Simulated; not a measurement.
# Zr2ScAs3: what a guessed cell relaxes into, part 2 of 2

Where does this trial cell of Zr2ScAs3 go when cell and atoms are let free?

DFT PBE, scalar-relativistic, plane waves, PAW.

## (4) Spin check on a coarse mesh

Contents of input.yaml:

```yaml
crystal:
  lattice:
    - [6.5511147414, 0.0, 0.0]
    - [-3.2755573707, 5.6734317891, 0.0]
    - [0.0, 0.0, 3.7550577181]
  atoms:
    - { symbol: Zr, position: [0.3333333333, 0.6666666667, 0.0], spin: 1.0 }
    - { symbol: Zr, position: [0.6666666667, 0.3333333333, 0.0], spin: 1.0 }
    - { symbol: Sc, position: [0.0, 0.0, 0.0], spin: 1.0 }
    - { symbol: As, position: [0.5, 0.0, 0.5] }
    - { symbol: As, position: [0.5, 0.5, 0.5] }
    - { symbol: As, position: [0.0, 0.5, 0.5] }
basis:
  ecutwfc: 420
kpoints:
  mp_grid: { grid: [3, 3, 4] }
hamiltonian:
  xc: pbe
scf:
  occupations: { method: gaussian, width: 0.1 }
  lower_state_search: "off"
output:
  forces: true
  stress: true
  eigenvalues: true
  populations: true
magnetization:
  spin_polarized: true
```

The run is started by

```
dft run input.yaml --threads 1 --pin off --max-ram 2048MiB --backend cpu --events-out ev --progress --plain --runs-dir out
```

Output (excerpt; [...] marks lines left out):

```text
[...]
SCF converged after 18 iterations
Magnetization: 1.2464 μB (40.6232 up, 39.3768 down)
Absolute magnetization: 1.2981 μB (∫|ρ↑−ρ↓|, with the PAW one-centre terms)
Spin contamination: 0.0428 ħ² per cell (⟨S²⟩ above its minimum at these occupations)
Per-site moments (μB) at R_I (Å): [(0.055019515954479854, 1.0992594835284673), (0.05501951595448004, 1.0992594835284673), (0.7665177130113765, 1.5489613087162502), (0.0014905924683582096, 1.0992594835284673), (0.0014905924683579974, 1.0992594835284673), (0.001490592468357581, 1.0992594835284673)]
Free energy (F): -25074.941827 eV
[...]
E sigma→0 (E₀):  -25074.930097 eV
Entropy (-TS):   -0.023462 eV (-3.910 meV/atom)
Fermi energy:    11.374846 eV
[...]
--- Forces (eV/Å), atoms counted from 1 ---
  atom   1  Zr     0.00000000    -0.00000000    -0.00000000
  atom   2  Zr     0.00000000     0.00000000     0.00000000
  atom   3  Sc     0.00000000    -0.00000000     0.00000000
  atom   4  As    -0.00000000    -0.00000000     0.00000000
  atom   5  As    -0.00000000    -0.00000000     0.00000000
  atom   6  As    -0.00000000     0.00000000     0.00000000
[...]
--- Stress (GPa, compression-positive) ---
        0.451241      -0.000000       0.000000
       -0.000000       0.451241       0.000000
        0.000000       0.000000       0.745091
  P = ⅓ Tr σ = 0.5492 GPa (5.492 kbar)
--- Band table (eV; the first three rows and the last of 18) ---
[...]
--- Löwdin populations: 6 sites ---
  site symbol       q [e]    m [muB]
     0     Zr     11.7060     0.1179
     1     Zr     11.7060     0.1179
     2     Sc     10.3163     0.9474
     3     As     15.3082    -0.0011
     4     As     15.3082    -0.0011
     5     As     15.3082    -0.0011
  spilling = 0.004337 (of n_electrons = 80.000000)
```

It took 18 s on 1 thread of Arm Neoverse V1, shared host; peak memory 0.5 GiB.

By site:

```csv
atom,moment in the atom's sphere (μB),Löwdin electrons
Zr1,0.06,11.71
Zr2,0.06,11.71
Sc3,0.77,10.32
As4,0.00,15.31
As5,0.00,15.31
As6,0.00,15.31
```

The Löwdin counts miss 0.35 of the 80 electrons, which the atomic orbitals do not span, so they are no charges.

The same cell is solved with trial moments on Sc and Zr. The largest site moment that stays is 0.77 μB and the cell's total 1.25 μB. The workflow keeps spin only above 0.25 μB on a site, so spin is kept from here on.

## (5) Final relaxation

The end of the coarse run is made exact in the group found at a tolerance of 0.06 Å and reduced to its primitive cell.

Contents of input.yaml:

```yaml
crystal:
  lattice:
    - [6.5511147414, 0.0, 0.0]
    - [-3.2755573707, 5.6734317891, 0.0]
    - [0.0, 0.0, 3.7550577181]
  atoms:
    - { symbol: Zr, position: [0.3333333333, 0.6666666667, 0.0] }
    - { symbol: Zr, position: [0.6666666667, 0.3333333333, 0.0] }
    - { symbol: Sc, position: [0.0, 0.0, 0.0], spin: 0.84 }
    - { symbol: As, position: [0.5, 0.0, 0.5] }
    - { symbol: As, position: [0.5, 0.5, 0.5] }
    - { symbol: As, position: [0.0, 0.5, 0.5] }
basis:
  ecutwfc: 420
kpoints:
  mp_grid: { grid: [6, 6, 10] }
hamiltonian:
  xc: pbe
scf:
  occupations: { method: gaussian, width: 0.1 }
output:
  forces: true
  stress: true
  eigenvalues: true
  populations: true
magnetization:
  spin_polarized: true
relax:
  adjacent_minimum: "off"
  f_tol: 0.01
  max_steps: 80
  cell: { stress_tol: 0.05 }
```

The run is started by

```
dft run input.yaml --threads 1 --pin off --max-ram 2048MiB --backend cpu --events-out ev --progress --plain --runs-dir out
```

Output (excerpt; [...] marks lines left out):

```text
Warning: RAYON_NUM_THREADS=1 ignored (pool sized by the plan → 1); use --threads N
[...]
[... 5 set-up lines as earlier in the session ...]
[...]
Crystal: 6 atoms, lattice volume = 139.565 Å³
Basis set: ecut = 420 eV, 2737 PW (Γ), exchange–correlation on 90×90×54 points (8 copies of the dense FFT grid, shifted against one another)
Bands: 49, of which v1, the nominal top of the filled ones, is band 40 counted from 1 (39 counted from 0)
[... 1 set-up line as earlier in the session ...]
Space group: P6/mmm (ITA 191), of the structure as read, at distance tolerance 5.2e-5 Å
[...]
  cell:  # Å, volume = 140.2743 Å³
    - [6.568327170512496, 1.4594225594444418e-33, -2.026975777006169e-34]
    - [-3.284163585256248, 5.6883381900313825, -3.9084212409135084e-35]
    - [-1.0456647765622323e-34, -4.6473990069432557e-35, 3.7543784908016318]
  atoms:
    - { symbol: Zr, position: [0.33333333333333326, 0.6666666666666666, 1.0239982766413256e-36] }
    - { symbol: Zr, position: [0.6666666666666666, 0.3333333333333333, 4.763818069592268e-36] }
    - { symbol: Sc, position: [1.628198880005543e-35, -2.5636658683449067e-36, -6.989901279682125e-36] }
    - { symbol: As, position: [0.5, -6.276561263878916e-36, 0.5] }
    - { symbol: As, position: [0.5, 0.49999999999999994, 0.5] }
    - { symbol: As, position: [-2.7755575615628914e-17, 0.49999999999999994, 0.5] }
--- Löwdin populations: 6 sites ---
  site symbol       q [e]    m [muB]
     0     Zr     11.7002     0.0545
     1     Zr     11.7002     0.0545
     2     Sc     10.3356     0.7462
     3     As     15.3118    -0.0091
     4     As     15.3118    -0.0091
     5     As     15.3118    -0.0091
  spilling = 0.004108 (of n_electrons = 80.000000)
```

Run time: 4 min. Hardware: 1 thread of Arm Neoverse V1, shared host; peak memory 0.73 GiB.

Step by step:

```csv
step,energy from step 1 (eV/cell),largest force component (eV/Å),pressure (GPa),volume (Å³)
1,0.0000,0.0000,0.36,139.57
2,-0.0002,0.0000,-0.24,140.51
3,-0.0006,0.0000,0.00,140.21
4,-0.0007,0.0000,0.02,140.27
5,-0.0008,0.0000,0.02,140.27
```

Step 1 is the start. Step 5 repeats the geometry before it on a plane-wave basis chosen anew for that cell, so its energy need not be comparable with the rows above.

|  | before | after | change |
| --- | --- | --- | --- |
| a (Å) | 6.551 | 6.568 | +0.3 % |
| b (Å) | 6.551 | 6.568 | +0.3 % |
| c (Å) | 3.755 | 3.754 | 0.0 % |
| volume (Å³/atom) | 23.26 | 23.38 | +0.5 % |
| shortest distance (Å) | 2.665 | 2.668 | +0.1 % |
| space group (0.01 Å) | P6/mmm | P6/mmm | same |

Forces and stress were held to the start's 24 operations: a distortion of lower symmetry was not tested.

By site:

```csv
atom,moment in the atom's sphere (μB),Löwdin electrons
Zr1,0.03,11.70
Zr2,0.03,11.70
Sc3,0.62,10.34
As4,-0.01,15.31
As5,-0.01,15.31
As6,-0.01,15.31
```

The Löwdin counts miss 0.33 of the 80 electrons, which the atomic orbitals do not span, so they are no charges.

## (6) What came out

What follows sums up all 2 parts. Changes of volume or cell count from the first structure of part 1.

```
                              quantity                                                                       value
symmetry at the end (tolerance 0.05 Å)                                                space group P6/mmm (No. 191)
                     conventional cell  a = 6.568 Å, b = 6.568 Å, c = 3.754 Å, α = 90.00°, β = 90.00°, γ = 120.00°
                                volume                                                               23.38 Å³/atom
              energy over the elements                                                               -0.51 eV/atom
                       gap on the mesh                                                                none (metal)
                          total moment                                                                0.87 μB/cell
```

What this shows: The space group P6/mmm (No. 191) is kept, and the volume per atom grows by 17.6 % from the first guess. A negative formation energy is needed for stability but isn't enough; other structures and compounds were not set against it here. No finished test with a distortion of lower symmetry is shown, so the end may be a saddle point. Other magnetic orders were not searched.
